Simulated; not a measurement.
# GeSb2O: from a guess to a relaxed structure

Where does this trial cell of GeSb2O go when cell and atoms are let free?

Computed with an electronic-structure code (DFT PBE, scalar-relativistic, plane waves, PAW, unless a step's input says otherwise).

### Step 1. The structure to begin with

Symmetry: P4/mmm, No. 123, tetragonal system. Conventional cell: a = 4.505 Å, b = 4.505 Å, c = 3.976 Å, α = 90.00°, β = 90.00°, γ = 90.00°. Ge (site symmetry 4/mmm) has 4 Sb at 2.25 Å as nearest neighbours. Sb (site symmetry mmm) has 2 Ge at 2.25 Å and 4 O at 3.00 Å as nearest neighbours. O (site symmetry 4/mmm) is surrounded by 8 Sb at 3.00 Å.

Structure file:

```cif
data_structure
_symmetry_space_group_name_H-M 'P4/mmm'
_symmetry_Int_Tables_number 123
_cell_length_a 4.5051
_cell_length_b 4.5051
_cell_length_c 3.9763
_cell_angle_alpha 90.000
_cell_angle_beta 90.000
_cell_angle_gamma 90.000
_cell_volume 80.70
loop_
_atom_site_label
_atom_site_type_symbol
_atom_site_symmetry_multiplicity
_atom_site_Wyckoff_symbol
_atom_site_fract_x
_atom_site_fract_y
_atom_site_fract_z
_atom_site_occupancy
Ge1 Ge 1 a 0.00000 0.00000 0.00000 1
Sb1 Sb 2 f 0.50000 0.00000 0.00000 1
O1 O 1 d 0.50000 0.50000 0.50000 1
```

The cell is invented: species swapped into a database cell of SrFeO2 (P4/mmm, No. 123), with O on the Sr sites, Ge on the Fe sites and Sb on the O sites. The dimensions are guesses.

### Step 2. A first look at the guess

Input file input.yaml:

```yaml
crystal:
  lattice:
    - [4.50508852, 0.0, 0.0]
    - [0.0, 4.50508852, 0.0]
    - [0.0, 0.0, 3.97629071]
  atoms:
    - { symbol: Ge, position: [0.0, 0.0, 0.0] }
    - { symbol: Sb, position: [0.5, 0.0, 0.0] }
    - { symbol: Sb, position: [0.0, 0.5, 0.0] }
    - { symbol: O, position: [0.5, 0.5, 0.5] }
basis:
  ecutwfc: 420
kpoints:
  mp_grid: { grid: [4, 4, 4] }
hamiltonian:
  xc: pbe
scf:
  occupations: { method: gaussian, width: 0.1 }
  lower_state_search: "off"
output:
  forces: true
  stress: true
  eigenvalues: true
```

Launch:

```bash
$ dft run input.yaml --threads 1 --pin off --max-ram 2560MiB --backend cpu --events-out ev --progress --plain --runs-dir out
```

The program printed, cut to the lines that bear on the results:

```text
[...]
SCF converged after 9 iterations
Free energy (F): -17821.992179 eV
[...]
E sigma→0 (E₀):  -17821.983314 eV
Entropy (-TS):   -0.017730 eV (-4.432 meV/atom)
Fermi energy:    10.383392 eV
[...]
--- Forces (eV/Å), atoms counted from 1 ---
  atom   1  Ge    -0.00000000     0.00000000     0.00000000
  atom   2  Sb     0.00000000     0.00000000     0.00000000
  atom   3  Sb     0.00000000     0.00000000     0.00000000
  atom   4  O      0.00000000    -0.00000000     0.00000000
[...]
--- Stress (GPa, compression-positive) ---
       56.594802       0.000000       0.000000
        0.000000      56.594802       0.000000
        0.000000       0.000000      -9.909719
  P = ⅓ Tr σ = 34.4266 GPa (344.266 kbar)
--- Band table (eV; the first three rows and the last of 18) ---
[...]
```

It took 2.8 s on 1 thread of Intel Xeon at 2.70GHz, shared host; peak memory 0.38 GiB.

Read-out: pressure 34.4 GPa, largest force 0.00 eV/Å, gap on this mesh none (metal). A guess like this is first relaxed loosely on the coarse mesh.

### Step 3. Coarse relaxation

Changes to input.yaml since step 2:

```diff
@@ -23 +23,6 @@
   eigenvalues: true
+relax:
+  adjacent_minimum: "off"
+  f_tol: 0.04
+  max_steps: 70
+  cell: { stress_tol: 0.4 }
```

Launch:

```bash
$ dft run input.yaml --threads 1 --pin off --max-ram 2560MiB --backend cpu --events-out ev --progress --plain --runs-dir out
```

The program printed:

```text
Warning: RAYON_NUM_THREADS=1 ignored (pool sized by the plan → 1); use --threads N
Engine: dft, x86_64-unknown-linux-gnu
Pseudopotentials: kind: paw
Pseudopotential: Ge, paw, valence charge 14, recommended cutoff 420 eV (normal), Ge.paw
Pseudopotential: Sb, paw, valence charge 15, recommended cutoff 420 eV (normal), Sb.paw
Pseudopotential: O, paw, valence charge 6, recommended cutoff 420 eV (normal), O.paw
Functional definition: PBE
  parameter kappa = 0.804
  parameter beta = 0.06672455060314922
  exchange = pbe_x(kappa = kappa, mu = beta*pi^2/3)
  correlation = pbe_c(beta = beta)
Crystal: 4 atoms, lattice volume = 80.702 Å³
Basis set: ecut = 420 eV, 1581 PW (Γ), exchange–correlation on 64×64×54 points (8 copies of the dense FFT grid, shifted against one another)
Bands: 30, of which v1, the nominal top of the filled ones, is band 25 counted from 1 (24 counted from 0)
Symmetry: 16 space group operations
Space group: P4/mmm (ITA 123), of the structure as read, at distance tolerance 4.3e-5 Å
k-points: 18 of 64
Non-local potential: Ge, projectors of the file, l = 0: 2, l = 1: 2, l = 2: 3, l = 3: 1
Non-local potential: Sb, projectors of the file, l = 0: 2, l = 1: 2, l = 2: 2, l = 3: 2
Non-local potential: O, projectors of the file, l = 0: 2, l = 1: 2, l = 2: 1
PAW form: soft (Blöchl's): semilocal exchange-correlation on the pseudo side does not see the compensation charge
PAW one-centre angular grid: Ge, 590 points (default); XC on 64 Gauss nodes
PAW one-centre angular grid: Sb, 590 points (default); XC on 64 Gauss nodes
PAW one-centre angular grid: O, 110 points (default); XC on 64 Gauss nodes
Initial density: superposition of atomic densities (neutral atoms: chi_scale 0, normalization atom), corrected by the library's trained network
Initial wavefunctions: pseudopotential atomic-orbital guess
Functional: x = pbe(κ = 0.804, μ = 0.2195149727645171), c = pbe(β = 0.06672455060314922)
SCF iter   1: F=—  HF=-17822.037559 eV  |F-HF|=—  |Δ(HF+E_count)|=         —  Δρ=1.39e-2  dr2=3.14e-1  ethr=1.77e-3  ⟨swp⟩=7.0  Hψ=2448  notcnv=0
preconditioner: auto → LDOS  [metal: Δε(μ)=0.093 eV  Ē_g=9.073 eV  σ=0.100 eV  W_gap=0.49  n_scr=18 (ndim 8)  ℏωp=18.5 eV  f_vac=0.017  D(μ)=3.43/eV (n_scr^D=26)  β→1.0]
SCF iter   2: F=—  HF=-17821.995537 eV  |F-HF|=—  |Δ(HF+E_count)|=   4.20e-2  Δρ=4.78e-3  dr2=3.18e-2  ethr=6.29e-4  ⟨swp⟩=2.1  Hψ=759  notcnv=0  defer=10
preconditioner: auto → Kerker (q_TF=auto, 2.519 Å⁻¹)  [metal: Δε(μ)=0.073 eV  Ē_g=9.087 eV  σ=0.100 eV  W_gap=0.39  n_scr=18 (ndim 8)  ℏωp=18.5 eV  f_vac=0.002  D(μ)=3.39/eV (n_scr^D=26)  β→0.5]
SCF iter   3: F=—  HF=-17821.994457 eV  |F-HF|=—  |Δ(HF+E_count)|=   1.08e-3  Δρ=4.83e-3  dr2=1.81e-2  ethr=6.36e-5  ⟨swp⟩=2.1  Hψ=766  notcnv=0  defer=11
SCF iter   4: F=—  HF=-17821.992569 eV  |F-HF|=—  |Δ(HF+E_count)|=   1.89e-3  Δρ=2.02e-3  dr2=3.06e-3  ethr=3.62e-5  ⟨swp⟩=1.1  Hψ=530  notcnv=0  defer=11
SCF iter   5: F=—  HF=-17821.992246 eV  |F-HF|=—  |Δ(HF+E_count)|=   3.24e-4  Δρ=5.10e-4  dr2=1.98e-4  ethr=6.12e-6  ⟨swp⟩=1.9  Hψ=570  notcnv=0  defer=10
SCF iter   6: F=—  HF=-17821.992171 eV  |F-HF|=—  |Δ(HF+E_count)|=   7.43e-5  Δρ=1.29e-4  dr2=1.86e-5  ethr=3.96e-7  ⟨swp⟩=2.0  Hψ=794  notcnv=0  defer=10
SCF iter   7: F=—  HF=-17821.992179 eV  |F-HF|=—  |Δ(HF+E_count)|=   7.40e-6  Δρ=3.98e-5  dr2=1.91e-6  ethr=3.72e-8  ⟨swp⟩=2.1  Hψ=635  notcnv=0  defer=10
SCF iter   8: F=—  HF=-17821.992179 eV  |F-HF|=—  |Δ(HF+E_count)|=   3.97e-7  Δρ=1.19e-5  dr2=1.67e-7  ethr=3.82e-9  ⟨swp⟩=2.1  Hψ=704  notcnv=0  defer=10
SCF iter   9: F=-17821.992179 eV  HF=-17821.992179 eV  |F-HF|=4.50e-9  |Δ(HF+E_count)|=   1.05e-7  Δρ=4.36e-6  dr2=1.66e-8  ethr=2.00e-10  ⟨swp⟩=8.2  Hψ=2162  notcnv=0
SCF 1 converged in 9 iterations: F = -17821.992179 eV  dr2 = 1.66e-8
relax step   1: F+E_penalty+E_count = -17821.99217915 eV  Δ(F+E_penalty+E_count) = +0.000e0 eV  max|allowed force component| = 1.735e-28 eV/Å  Δτ_max = 0.0000 Å  P = +34.427 GPa  Ω = 80.702 Å³  (9 SCF iters, dr2 threshold 1.00e-7 eV, accepted)
Crystal: 4 atoms, lattice volume = 87.675 Å³
Basis set: ecut = 420 eV, 1709 PW (Γ), exchange–correlation on 64×64×54 points (8 copies of the dense FFT grid, shifted against one another)
Initial density: handed on by an earlier stage of this run
Initial wavefunctions: those handed on with the density
iter 1 solved again at ethr=4.27e-4 eV; its pass at ethr=3.10e-3 eV (dr2=2.13e-1 eV) is discarded
SCF iter   1: F=—  HF=-17824.173592 eV  |F-HF|=—  |Δ(HF+E_count)|=         —  Δρ=1.07e-2  dr2=2.14e-1  ethr=4.27e-4  ⟨swp⟩=1.0  Hψ=3310  notcnv=0
preconditioner: auto → Kerker (q_TF=auto, 2.485 Å⁻¹)  [metal: Δε(μ)=0.094 eV  Ē_g=8.567 eV  σ=0.100 eV  W_gap=0.49  n_scr=26 (ndim 8)  ℏωp=17.7 eV  f_vac=0.002  D(μ)=1.86/eV (n_scr^D=10)]
SCF iter   2: F=—  HF=-17824.152483 eV  |F-HF|=—  |Δ(HF+E_count)|=   2.11e-2  Δρ=6.20e-3  dr2=8.29e-2  ethr=4.27e-4  ⟨swp⟩=1.0  Hψ=540  notcnv=0
preconditioner: auto → Resta (q_TF=auto, 2.485 Å⁻¹)  ε∞=5.3  [insulator: Δε(μ)=0.100 eV  Ē_g=8.555 eV  σ=0.100 eV  W_gap=0.52  n_scr=26 (ndim 8)  ℏωp=17.7 eV  f_vac=0.002  D(μ)=1.80/eV (n_scr^D=10)  ε∞_Penn≈5.3]
SCF iter   3: F=—  HF=-17824.135869 eV  |F-HF|=—  |Δ(HF+E_count)|=   1.66e-2  Δρ=1.72e-3  dr2=2.74e-3  ethr=1.66e-4  ⟨swp⟩=2.1  Hψ=824  notcnv=0
SCF iter   4: F=—  HF=-17824.134446 eV  |F-HF|=—  |Δ(HF+E_count)|=   1.42e-3  Δρ=7.23e-4  dr2=6.19e-4  ethr=5.48e-6  ⟨swp⟩=2.0  Hψ=926  notcnv=0
SCF iter   5: F=—  HF=-17824.134414 eV  |F-HF|=—  |Δ(HF+E_count)|=   3.21e-5  Δρ=2.36e-4  dr2=8.03e-5  ethr=1.24e-6  ⟨swp⟩=2.0  Hψ=777  notcnv=0
SCF iter   6: F=—  HF=-17824.134422 eV  |F-HF|=—  |Δ(HF+E_count)|=   8.22e-6  Δρ=6.10e-5  dr2=4.46e-6  ethr=1.61e-7  ⟨swp⟩=2.0  Hψ=797  notcnv=0
SCF iter   7: F=-17824.134424 eV  HF=-17824.134424 eV  |F-HF|=8.58e-8  |Δ(HF+E_count)|=   1.90e-6  Δρ=1.00e-5  dr2=1.07e-7  ethr=8.00e-10  ⟨swp⟩=5.4  Hψ=2481  notcnv=0
SCF 2 converged in 7 iterations: F = -17824.134424 eV  dr2 = 1.07e-7
relax step   2: F+E_penalty+E_count = -17824.13442444 eV  Δ(F+E_penalty+E_count) = -2.142e0 eV  max|allowed force component| = 1.607e-29 eV/Å  Δτ_max = 0.0000 Å  P = +16.397 GPa  Ω = 87.675 Å³  energy of the carried Pulay correction = -8.288e-3 eV  (7 SCF iters, dr2 threshold 4.00e-7 eV, accepted)
Crystal: 4 atoms, lattice volume = 90.357 Å³
Basis set: ecut = 420 eV, 1753 PW (Γ), exchange–correlation on 64×64×54 points (8 copies of the dense FFT grid, shifted against one another)
iter 1 solved again at ethr=1.94e-4 eV; its pass at ethr=3.10e-3 eV (dr2=9.72e-2 eV) is discarded
SCF iter   1: F=—  HF=-17825.361169 eV  |F-HF|=—  |Δ(HF+E_count)|=         —  Δρ=8.49e-3  dr2=9.89e-2  ethr=1.94e-4  ⟨swp⟩=1.2  Hψ=3238  notcnv=0
preconditioner: auto → Resta (q_TF=auto, 2.472 Å⁻¹)  ε∞=5.5  [insulator: Δε(μ)=0.113 eV  Ē_g=8.231 eV  σ=0.100 eV  W_gap=0.56  n_scr=26 (ndim 8)  ℏωp=17.5 eV  f_vac=0.000  D(μ)=1.62/eV (n_scr^D=6)  ε∞_Penn≈5.5]
SCF iter   2: F=—  HF=-17825.351968 eV  |F-HF|=—  |Δ(HF+E_count)|=   9.20e-3  Δρ=4.28e-3  dr2=2.97e-2  ethr=1.94e-4  ⟨swp⟩=1.0  Hψ=540  notcnv=0
preconditioner: auto → Kerker (q_TF=auto, 2.472 Å⁻¹)  [metal: Δε(μ)=0.078 eV  Ē_g=8.222 eV  σ=0.100 eV  W_gap=0.41  n_scr=26 (ndim 8)  ℏωp=17.5 eV  f_vac=0.000  D(μ)=1.61/eV (n_scr^D=6)]
SCF iter   3: F=—  HF=-17825.347511 eV  |F-HF|=—  |Δ(HF+E_count)|=   4.46e-3  Δρ=7.27e-4  dr2=7.47e-4  ethr=5.93e-5  ⟨swp⟩=1.6  Hψ=566  notcnv=0
SCF iter   4: F=—  HF=-17825.347499 eV  |F-HF|=—  |Δ(HF+E_count)|=   1.17e-5  Δρ=3.49e-4  dr2=1.70e-4  ethr=1.49e-6  ⟨swp⟩=2.0  Hψ=806  notcnv=0
SCF iter   5: F=—  HF=-17825.347548 eV  |F-HF|=—  |Δ(HF+E_count)|=   4.87e-5  Δρ=1.79e-4  dr2=3.39e-5  ethr=3.41e-7  ⟨swp⟩=2.0  Hψ=775  notcnv=0
SCF iter   6: F=—  HF=-17825.347553 eV  |F-HF|=—  |Δ(HF+E_count)|=   5.41e-6  Δρ=4.22e-5  dr2=2.03e-6  ethr=6.77e-8  ⟨swp⟩=2.0  Hψ=697  notcnv=0
SCF iter   7: F=-17825.347554 eV  HF=-17825.347554 eV  |F-HF|=6.67e-8  |Δ(HF+E_count)|=   3.99e-7  Δρ=1.32e-5  dr2=2.18e-7  ethr=8.00e-10  ⟨swp⟩=6.2  Hψ=2301  notcnv=0
SCF 3 converged in 7 iterations: F = -17825.347554 eV  dr2 = 2.18e-7
relax step   3: F+E_penalty+E_count = -17825.34755373 eV  Δ(F+E_penalty+E_count) = -1.213e0 eV  max|allowed force component| = 1.641e-28 eV/Å  Δτ_max = 0.0000 Å  P = +7.790 GPa  Ω = 90.357 Å³  energy of the carried Pulay correction = -1.129e-2 eV  (7 SCF iters, dr2 threshold 4.00e-7 eV, accepted)
[... from here on, the SCF cycles and remarks between the steps are left out ...]
relax step   4: F+E_penalty+E_count = -17826.14496969 eV  Δ(F+E_penalty+E_count) = -7.974e-1 eV  max|allowed force component| = 1.006e-29 eV/Å  Δτ_max = 0.0000 Å  P = +2.052 GPa  Ω = 90.622 Å³  energy of the carried Pulay correction = -1.157e-2 eV  (7 SCF iters, dr2 threshold 4.00e-7 eV, accepted)
relax step   5: F+E_penalty+E_count = -17826.64581696 eV  Δ(F+E_penalty+E_count) = -5.008e-1 eV  max|allowed force component| = 4.162e-29 eV/Å  Δτ_max = 0.0000 Å  P = -0.313 GPa  Ω = 88.418 Å³  energy of the carried Pulay correction = -9.097e-3 eV  (6 SCF iters, dr2 threshold 4.00e-7 eV, accepted)
relax step   6: F+E_penalty+E_count = -17826.90882305 eV  Δ(F+E_penalty+E_count) = -2.630e-1 eV  max|allowed force component| = 1.065e-29 eV/Å  Δτ_max = 0.0000 Å  P = -0.284 GPa  Ω = 84.912 Å³  energy of the carried Pulay correction = -5.041e-3 eV  (7 SCF iters, dr2 threshold 4.00e-7 eV, accepted)
relax step   7: F+E_penalty+E_count = -17826.94480966 eV  Δ(F+E_penalty+E_count) = -3.599e-2 eV  max|allowed force component| = 8.480e-30 eV/Å  Δτ_max = 0.0000 Å  P = +1.053 GPa  Ω = 81.809 Å³  energy of the carried Pulay correction = -1.308e-3 eV  (6 SCF iters, dr2 threshold 4.00e-7 eV, accepted)
relax step   8: F+E_penalty+E_count = -17826.95547056 eV  Δ(F+E_penalty+E_count) = -1.066e-2 eV  max|allowed force component| = 2.653e-29 eV/Å  Δτ_max = 0.0000 Å  P = +0.207 GPa  Ω = 83.212 Å³  energy of the carried Pulay correction = -3.013e-3 eV  (6 SCF iters, dr2 threshold 4.00e-7 eV, accepted)
relax step   9: F+E_penalty+E_count = -17826.95660583 eV  Δ(F+E_penalty+E_count) = -1.135e-3 eV  max|allowed force component| = 8.677e-30 eV/Å  Δτ_max = 0.0000 Å  P = +0.083 GPa  Ω = 83.165 Å³  energy of the carried Pulay correction = -2.956e-3 eV  (6 SCF iters, dr2 threshold 4.00e-7 eV, accepted)
relax step  10: F+E_penalty+E_count = -17827.09006570 eV  Δ(F+E_penalty+E_count) = -1.335e-1 eV  max|allowed force component| = 1.030e-29 eV/Å  Δτ_max = 0.0000 Å  P = +2.108 GPa  Ω = 83.165 Å³  stress off target by 3.16e0 GPa  SCF on the basis re-selected at this cell (its energy is not comparable with the rows above)  (7 SCF iters)
relax step  11: F+E_penalty+E_count = -17827.10844049 eV  Δ(F+E_penalty+E_count) = -1.837e-2 eV  max|allowed force component| = 1.011e-29 eV/Å  Δτ_max = 0.0000 Å  P = +0.138 GPa  Ω = 85.132 Å³  energy of the carried Pulay correction = -2.463e-3 eV  (6 SCF iters, dr2 threshold 4.00e-7 eV, accepted)
iter 1 solved again at ethr=2.24e-7 eV; its pass at ethr=3.10e-3 eV (dr2=1.12e-4 eV) is discarded
SCF iter   1: F=—  HF=-17827.108719 eV  |F-HF|=—  |Δ(HF+E_count)|=         —  Δρ=5.12e-4  dr2=7.94e-6  ethr=2.24e-7  ⟨swp⟩=3.1  Hψ=3659  notcnv=0
preconditioner: auto → Kerker (q_TF=auto, 2.497 Å⁻¹)  [metal: Δε(μ)=0.089 eV  Ē_g=8.328 eV  σ=0.100 eV  W_gap=0.43  n_scr=22 (ndim 8)  ℏωp=18.0 eV  f_vac=0.000  D(μ)=1.13/eV (n_scr^D=4)]
SCF iter   2: F=—  HF=-17827.110296 eV  |F-HF|=—  |Δ(HF+E_count)|=   1.58e-3  Δρ=2.59e-4  dr2=1.62e-6  ethr=1.59e-8  ⟨swp⟩=2.0  Hψ=723  notcnv=0
SCF iter   3: F=—  HF=-17827.110811 eV  |F-HF|=—  |Δ(HF+E_count)|=   5.15e-4  Δρ=2.69e-5  dr2=8.21e-8  ethr=3.24e-9  ⟨swp⟩=2.0  Hψ=744  notcnv=0
SCF iter   4: F=—  HF=-17827.110816 eV  |F-HF|=—  |Δ(HF+E_count)|=   4.92e-6  Δρ=4.80e-6  dr2=2.83e-8  ethr=1.64e-10  ⟨swp⟩=2.0  Hψ=796  notcnv=0
SCF iter   5: F=—  HF=-17827.110816 eV  |F-HF|=—  |Δ(HF+E_count)|=   4.27e-8  Δρ=3.50e-6  dr2=1.30e-8  ethr=5.65e-11  ⟨swp⟩=2.0  Hψ=674  notcnv=0
SCF iter   6: F=-17827.110816 eV  HF=-17827.110816 eV  |F-HF|=5.78e-10  |Δ(HF+E_count)|=   5.21e-8  Δρ=5.88e-7  dr2=5.88e-10  ethr=5.12e-12  ⟨swp⟩=2.9  Hψ=1980  notcnv=0
SCF 12 converged in 6 iterations: F = -17827.110816 eV  dr2 = 5.88e-10
relax step  12: F+E_penalty+E_count = -17827.11081636 eV  Δ(F+E_penalty+E_count) = -2.376e-3 eV  max|allowed force component| = 3.806e-29 eV/Å  Δτ_max = 0.0000 Å  P = +0.135 GPa  Ω = 85.132 Å³  stress off target by 1.82e-1 GPa  SCF on the basis re-selected at this cell (its energy is not comparable with the rows above)  (6 SCF iters)
basis re-selected at this cell: Δ(F+E_penalty+E_count) = -2.376e-3 eV, ΔP = -0.003 GPa vs the last step (what re-selecting the basis moved, of the pressure what is left beyond the Pulay correction that the steps carried, after the strain that the cell walked since its last selection, with what the two solves' SCF thresholds leave and, on support functions, any second-order correction that the steps lacked; it is no measure of the basis error at this ecutwfc). This SCF's stress stands 1.82e-1 GPa from its target on what of the cell is left free (relax.cell.stress_tol is 4.00e-1 GPa) and its largest allowed force component is 3.81e-29 eV/Å (relax.f_tol is 4.00e-2 eV/Å): within both
SCF converged after 6 iterations
Free energy (F): -17827.110816 eV
Harris-Foulkes:  -17827.110816 eV  (|F-HF|=5.78e-10)
Internal energy: -17827.105173 eV  (E = F + TS)
E sigma→0 (E₀):  -17827.107995 eV
Entropy (-TS):   -0.005643 eV (-1.411 meV/atom)
Fermi energy:    9.689199 eV
--- Per-component energies (eV) ---
  E_band       = -463.213170
  E_kinetic    = 692.567883
  E_local      = -5665.955677  (includes V_loc(G=0)·N_el)
  E_nonlocal   = 1188.655641
  E_hartree    = 2499.781598
  E_xc         = -424.609970
  E_vxc        = -348.860937  (∫ρ·V_xc dr)
  E_paw        = -11323.552225  (= ΣΔE_a)
  E_vpaw       = -1329.186601  (= ΣTr[D̂ρ^β])
  E_aug_tail   = 0.002625  (compensation charges beyond the density's cutoff)
  E_ewald      = -4793.995048
  E_smearing   = -0.005643  (= −TS)
  E_closure    = -0.000000  (closes the sum)
  Σ components = -17827.110816   (vs F -17827.110816, Δ=0.00e0)
--- Forces (eV/Å), atoms counted from 1 ---
  atom   1  Ge    -0.00000000     0.00000000     0.00000000
  atom   2  Sb     0.00000000     0.00000000     0.00000000
  atom   3  Sb     0.00000000    -0.00000000     0.00000000
  atom   4  O      0.00000000     0.00000000     0.00000000
  max |Σ_I F_I| component: 4.97e-29 eV/Å
--- Stress (GPa, compression-positive) ---
        0.182385       0.000000       0.000000
        0.000000       0.182385       0.000000
        0.000000       0.000000       0.041695
  P = ⅓ Tr σ = 0.1355 GPa (1.355 kbar)
--- Band table (eV; the first three rows and the last of 18) ---
  k-point 0: bands = ["-19.8845", "-19.8742", "-19.8342", "-19.8236", "-19.8084", "-19.7971", "-19.7665", "-19.7665", "-19.6970", "-19.6970", "-14.7917", "-14.7616", "-14.7524", "-14.7057", "-14.7057", "-6.6371", "-2.7471", "0.0955", "3.8872", "3.9991", "3.9991", "7.0681", "7.0681", "9.0986", "11.7744", "11.7744", "13.1003", "13.6529", "15.7918", "16.7182"]
  k-point 1: bands = ["-19.8447", "-19.8336", "-19.8310", "-19.7951", "-19.7951", "-19.7947", "-19.7669", "-19.7520", "-19.7267", "-19.7267", "-14.7892", "-14.7603", "-14.7184", "-14.7184", "-14.7164", "-6.4338", "-1.9857", "1.0447", "4.6651", "4.8031", "4.8031", "7.3607", "7.5830", "7.5830", "8.8762", "10.5289", "11.6134", "11.6134", "13.5063", "14.5066"]
  k-point 2: bands = ["-19.8357", "-19.8278", "-19.8245", "-19.8235", "-19.8235", "-19.7923", "-19.7563", "-19.7563", "-19.6787", "-19.6635", "-14.7868", "-14.7589", "-14.7311", "-14.7311", "-14.6804", "-6.2245", "-0.6979", "2.9008", "4.3076", "5.8454", "6.0663", "6.0663", "6.4873", "7.9204", "7.9204", "8.4815", "9.6129", "11.3333", "11.3333", "13.7061"]
  k-point 17: bands = ["-19.8276", "-19.8254", "-19.8254", "-19.8196", "-19.8103", "-19.8103", "-19.7601", "-19.7513", "-19.6665", "-19.6665", "-14.8023", "-14.7625", "-14.7333", "-14.7333", "-14.6861", "-6.1967", "1.2623", "1.4499", "1.4499", "5.1919", "5.1919", "5.9881", "6.7008", "9.1682", "9.1682", "10.9893", "11.3969", "13.1290", "13.1628", "13.1628"]
--- Relaxed structure (10 steps of the walk, 10 accepted, 2 SCFs on fresh bases) ---
  F+E_penalty+E_count = -17827.11081636 eV   max|allowed force component| = 3.806e-29 eV/Å   (the final SCF, on the basis selected at the relaxed cell)
  cell:  # Å, volume = 85.1322 Å³
    - [5.285975055918654, 2.3591383960447478e-33, 0.0]
    - [5.01944339583989e-35, 5.285975055918655, 0.0]
    - [0.0, 0.0, 3.046796434891286]
  atoms:
    - { symbol: Ge, position: [1.070961291710157e-33, -2.5839493507206626e-35, 0.0] }
    - { symbol: Sb, position: [0.5, 4.392165951800556e-35, 0.0] }
    - { symbol: Sb, position: [-8.873242409635454e-34, 0.49999999999999994, 0.0] }
    - { symbol: O, position: [0.5, 0.49999999999999994, 0.49999999999999994] }
```

Run time: 44 s. Hardware: 1 thread of Intel Xeon at 2.70GHz, shared host; peak memory 0.41 GiB.

Step by step:

| step | E - E(step 1) (eV/cell) | largest force component (eV/Å) | pressure (GPa) | volume (Å³) |
| --- | --- | --- | --- | --- |
| 1 | 0.0000 | 0.0000 | 34.43 | 80.70 |
| 2 | -2.1422 | 0.0000 | 16.40 | 87.68 |
| 3 | -3.3554 | 0.0000 | 7.79 | 90.36 |
| 4 | -4.1528 | 0.0000 | 2.05 | 90.62 |
| 5 | -4.6536 | 0.0000 | -0.31 | 88.42 |
| 6 | -4.9166 | 0.0000 | -0.28 | 84.91 |
| 7 | -4.9526 | 0.0000 | 1.05 | 81.81 |
| 8 | -4.9633 | 0.0000 | 0.21 | 83.21 |
| 9 | -4.9644 | 0.0000 | 0.08 | 83.16 |
| 10 | -5.0979 | 0.0000 | 2.11 | 83.16 |
| 11 | -5.1163 | 0.0000 | 0.14 | 85.13 |
| 12 | -5.1186 | 0.0000 | 0.14 | 85.13 |

Step 1 is the start. Steps 10, 12 each repeat the geometry before them on a plane-wave basis chosen anew, so the energy can jump there without any move.

|  | before | after | change |
| --- | --- | --- | --- |
| a (Å) | 4.505 | 5.286 | +17.3 % |
| b (Å) | 4.505 | 5.286 | +17.3 % |
| c (Å) | 3.976 | 3.047 | -23.4 % |
| volume (Å³/atom) | 20.18 | 21.28 | +5.5 % |
| shortest distance (Å) | 2.253 | 2.643 | +17.3 % |
| space group (0.01 Å) | P4/mmm | P4/mmm | same |

Forces and stress were held to the start's 16 operations: a distortion of lower symmetry was not tested.

(Continued in part 2 of 3.)
